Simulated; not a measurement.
# Ti: biaxial against axial strain, part 2 of 2

This session takes Ti and sets out to map the energy over biaxial and axial strain.

DFT PBEsol, scalar-relativistic, plane waves, PAW.

**12. Changed: starting moments, spin_polarized true**

input.yaml reads:

```yaml
crystal:
  lattice:
    - [3.0384977962, 0.0, 0.0]
    - [-1.5192488981, 2.6314162809, 0.0]
    - [0.0, 0.0, 4.54542]
  atoms:
    - { symbol: Ti, position: [0.3333333333, 0.6666666667, 0.25], spin: 0.2 }
    - { symbol: Ti, position: [0.6666666667, 0.3333333333, 0.75], spin: 0.2 }
basis:
  ecutwfc: 420
kpoints:
  mp_grid: { grid: [18, 18, 10] }
hamiltonian:
  xc: pbesol
scf:
  occupations: { method: gaussian, width: 0.15 }
output:
  forces: true
  eigenvalues: true
  stress: true
magnetization:
  spin_polarized: true
```

The run is started by

```bash
$ dft run input.yaml --threads 1 --pin off --max-ram 1228MiB --backend cpu --events-out ev --progress --plain --runs-dir out
```

Log, cut to the lines that bear on the results:

```text
Warning: RAYON_NUM_THREADS=1 ignored (pool sized by the plan → 1); use --threads N
[...]
Pseudopotentials: kind: paw
Pseudopotential: Ti, paw, valence charge 12, recommended cutoff 420 eV (normal), Ti.paw
Functional definition: PBEsol
[...]
Crystal: 2 atoms, lattice volume = 36.343 Å³
Basis set: ecut = 420 eV, 699 PW (Γ), exchange–correlation on 48×48×64 points (8 copies of the dense FFT grid, shifted against one another)
Bands: 17, of which v1, the nominal top of the filled ones, is band 12 counted from 1 (11 counted from 0)
Symmetry: 24 space group operations
Space group: P63/mmc (ITA 194), of the structure as read, at distance tolerance 3.3e-5 Å
Magnetic group: BNS 194.263 (UNI 1493), of the structure as read, at distance tolerance 3.3e-5 Å
k-points: 222 of 3240
[...]
Starting moments: Σ|m| = 0.4 μB on 2 of 2 sites
[...]
SCF iter   1: F=—  HF=-4948.551358 eV  |F-HF|=—  |Δ(HF+E_count)|=         —  Δρ=3.96e-2 (↑3.96e-2 ↓2.39e-2)  dr2=1.54e0  dr2_m=3.18e-2  M=0.040 μB ∫|m|=0.041 μB  β_m=0.30  ethr=3.10e-3  ⟨swp⟩=4.0  Hψ=30634  notcnv=0
[...]
WARN: the starting moments were not kept: the SCF closed with an absolute magnetisation of 4.6e-7 μB, where they sum to 0.4 μB in size (2 sites). That is at most 0.1 of that sum. Measured as dr2_m measures the in/out step, that magnetisation stands 2.4e-14 eV from none, at or under the [...]
SCF converged after 10 iterations
Magnetization: 0.0000 μB (12.0000 up, 12.0000 down)
Absolute magnetization: 0.0000 μB (∫|ρ↑−ρ↓|, with the PAW one-centre terms)
Spin contamination: 0.0000 ħ² per cell (⟨S²⟩ above its minimum at these occupations)
Per-site moments (μB) at R_I (Å): [(1.1493444518040647e-7, 1.184291764599119), (1.1493444518261325e-7, 1.184291764599119)]
Free energy (F): -4947.700983 eV
[...]
E sigma→0 (E₀):  -4947.688335 eV
Entropy (-TS):   -0.025295 eV (-12.648 meV/atom)
Fermi energy:    12.567212 eV
[...]
--- Forces (eV/Å), atoms counted from 1 ---
  atom   1  Ti     0.00000000    -0.00000000     0.00000000
  atom   2  Ti     0.00000000     0.00000000     0.00000000
[...]
--- Stress (GPa, compression-positive) ---
      -10.066709       0.000000       0.000000
       -0.000000     -10.066709       0.000000
        0.000000       0.000000      -4.870830
  P = ⅓ Tr σ = -8.3347 GPa (-83.347 kbar)
--- Band table (eV; the first three rows and the last of 444) ---
  k-point 0 ↑: bands = ["-44.1202", "-43.9769", "-20.8172", "-20.2478", "-20.2478", "-20.1281", "-20.1281", "-20.1225", "6.4760", "10.0130", "13.2389", "13.2389", "13.7486", "13.7528", "13.8029", "13.8029", "13.8400"]
[...]
```

Wall time 7 s (1 thread of an x86-64 CPU, shared host); peak memory 0.54 GiB.

| run | ending | energy change | pressure (GPa) | gap (eV) | force (eV/Å) | cycles | time |
| --- | --- | --- | --- | --- | --- | --- | --- |
| step 11 | converged | 0 | -8.3 | 0.00 | 0.00 | 6 | 2.4 s |
| variant | converged | 0.0 meV/atom | -8.3 | 0.00 | 0.00 | 10 | 7 s |

With the changed spin polarisation the energy stays within 0.5 meV/atom: no moment survives, so both runs end on the same non-magnetic state.

**13. At p = 0.030, q = 0.000**

input.yaml reads:

```yaml
crystal:
  lattice:
    - [3.0384977962, 0.0, 0.0]
    - [-1.5192488981, 2.6314162809, 0.0]
    - [0.0, 0.0, 4.686]
  atoms:
    - { symbol: Ti, position: [0.3333333333, 0.6666666667, 0.25] }
    - { symbol: Ti, position: [0.6666666667, 0.3333333333, 0.75] }
basis:
  ecutwfc: 420
kpoints:
  mp_grid: { grid: [18, 18, 10] }
hamiltonian:
  xc: pbesol
scf:
  occupations: { method: gaussian, width: 0.15 }
output:
  forces: true
  stress: true
  eigenvalues: true
```

The run is started by

```bash
$ dft run input.yaml --threads 1 --pin off --max-ram 1228MiB --backend cpu --events-out ev --progress --plain --runs-dir out
```

Log, cut to the lines that bear on the results:

```text
[...]
SCF converged after 6 iterations
Free energy (F): -4947.650091 eV
[...]
E sigma→0 (E₀):  -4947.637307 eV
Entropy (-TS):   -0.025568 eV (-12.784 meV/atom)
Fermi energy:    12.109269 eV
[...]
--- Forces (eV/Å), atoms counted from 1 ---
  atom   1  Ti    -0.00000000    -0.00000000     0.00000000
  atom   2  Ti     0.00000000     0.00000000     0.00000000
[...]
--- Stress (GPa, compression-positive) ---
      -11.668532       0.000000       0.000000
        0.000000     -11.668532       0.000000
        0.000000       0.000000      -9.542719
  P = ⅓ Tr σ = -10.9599 GPa (-109.599 kbar)
--- Band table (eV; the first three rows and the last of 222) ---
  k-point 0: bands = ["-44.6206", "-44.5069", "-21.2653", "-20.7476", "-20.7476", "-20.6699", "-20.6537", "-20.6537", "6.0913", "9.6173", "12.8076", "12.8076", "12.9308", "13.0910", "13.2972", "13.2972"]
[...]
```

It took 2.5 s on 1 thread of an x86-64 CPU, shared host; peak memory 0.46 GiB.

**14. Changed: mixing.algorithm broyden, mixing.beta 0.05, mixing.ndim 4**

Changes to input.yaml since step 13:

```diff
@@ -16,5 +16,6 @@
   occupations: { method: gaussian, width: 0.15 }
+  mixing: { algorithm: broyden, beta: 0.05, ndim: 4 }
 output:
   forces: true
+  eigenvalues: true
   stress: true
-  eigenvalues: true
```

The run is started by

```bash
$ dft run input.yaml --threads 1 --pin off --max-ram 1228MiB --backend cpu --events-out ev --progress --plain --runs-dir out
```

Log, cut to the lines that bear on the results:

```text
Warning: RAYON_NUM_THREADS=1 ignored (pool sized by the plan → 1); use --threads N
[...]
Pseudopotentials: kind: paw
Pseudopotential: Ti, paw, valence charge 12, recommended cutoff 420 eV (normal), Ti.paw
Functional definition: PBEsol
[...]
Crystal: 2 atoms, lattice volume = 37.467 Å³
Basis set: ecut = 420 eV, 735 PW (Γ), exchange–correlation on 48×48×64 points (8 copies of the dense FFT grid, shifted against one another)
Bands: 16, of which v1, the nominal top of the filled ones, is band 12 counted from 1 (11 counted from 0)
Symmetry: 24 space group operations
Space group: P63/mmc (ITA 194), of the structure as read, at distance tolerance 3.3e-5 Å
k-points: 222 of 3240
[...]
SCF iter   1: F=—  HF=-4947.657491 eV  |F-HF|=—  |Δ(HF+E_count)|=         —  Δρ=8.67e-3  dr2=2.24e-2  ethr=1.77e-3  ⟨swp⟩=3.3  Hψ=13482  notcnv=0
[...]
SCF converged after 12 iterations
Stability not checked: this state was not tested for a lower state beside it, because the mixer in use, unlike msr1, does not test its closes by its own steps (another_mixer; see scf.mixing.algorithm and scf.lower_state_search)
Free energy (F): -4947.650091 eV
[...]
E sigma→0 (E₀):  -4947.637307 eV
Entropy (-TS):   -0.025567 eV (-12.784 meV/atom)
Fermi energy:    12.109321 eV
[...]
--- Forces (eV/Å), atoms counted from 1 ---
  atom   1  Ti     0.00000000    -0.00000000     0.00000000
  atom   2  Ti     0.00000000     0.00000000     0.00000000
[...]
--- Stress (GPa, compression-positive) ---
      -11.668307       0.000000       0.000000
        0.000000     -11.668307       0.000000
        0.000000       0.000000      -9.542474
  P = ⅓ Tr σ = -10.9597 GPa (-109.597 kbar)
--- Band table (eV; the first three rows and the last of 222) ---
  k-point 0: bands = ["-44.6204", "-44.5068", "-21.2652", "-20.7475", "-20.7475", "-20.6698", "-20.6536", "-20.6536", "6.0914", "9.6173", "12.8076", "12.8076", "12.9308", "13.0911", "13.2972", "13.2972"]
[...]
```

Wall time 3.4 s (1 thread of an x86-64 CPU, shared host); peak memory 0.45 GiB.

| run | ending | energy change | pressure (GPa) | gap (eV) | force (eV/Å) | cycles | time |
| --- | --- | --- | --- | --- | --- | --- | --- |
| step 13 | converged | 0 | -11.0 | 0.00 | 0.00 | 6 | 2.5 s |
| variant | converged | 0.0 meV/atom | -11.0 | 0.00 | 0.00 | 12 | 3.4 s |

Same state: the changed mixing leaves the energy within 0.5 meV/atom. Cost: 12 SCF cycles against 6.

**15. The scan collected**

Energy above the undisturbed cell in meV/atom; points alike by symmetry are filled in, and a dash was not computed:

```csv
p \ q,-0.030,-0.015,0.000,0.015,0.030
-0.030,-9.0,–,-12.9,–,1.2
-0.015,–,–,–,–,–
0.000,-11.7,–,0.0,–,28.5
0.015,–,–,–,–,–
0.030,33.8,–,59.3,–,–
```

Pressure in GPa:

| p \ q | -0.030 | -0.015 | 0.000 | 0.015 | 0.030 |
| --- | --- | --- | --- | --- | --- |
| -0.030 | 4.7 | – | 0.8 | – | -2.6 |
| -0.015 | – | – | – | – | – |
| 0.000 | -2.6 | – | -5.9 | – | -8.6 |
| 0.015 | – | – | – | – | – |
| 0.030 | -8.3 | – | -11.0 | – | – |

**16. What came out**

This closing draws on all 2 parts.

| quantity | value |
| --- | --- |
| highest point | 59.3 meV/atom at (p, q) = (0.030, 0.000) |
| lowest point away from the origin | -12.9 meV/atom at (-0.030, 0.000) |
| step 6, run with hubbard.sites [{species: Ti, l: d, u_eff: 2.0}], hubbard.double_counting amf (against step 5) | -10.3 meV/atom |
| step 9, run with dispersion d4, preconditioner kerker (against step 8) | -119.1 meV/atom; the pressure goes from -2.6 to -3.7 GPa |
| step 12, run with starting moments, spin_polarized true (against step 11) | 0.0 meV/atom |
| step 14, run with mixing.algorithm broyden, mixing.beta 0.05, mixing.ndim 4 (against step 13) | 0.0 meV/atom |

Of the points run, the lowest is (-0.030, 0.000), 12.9 meV/atom below the undisturbed cell, which was taken as given and not relaxed at this level.
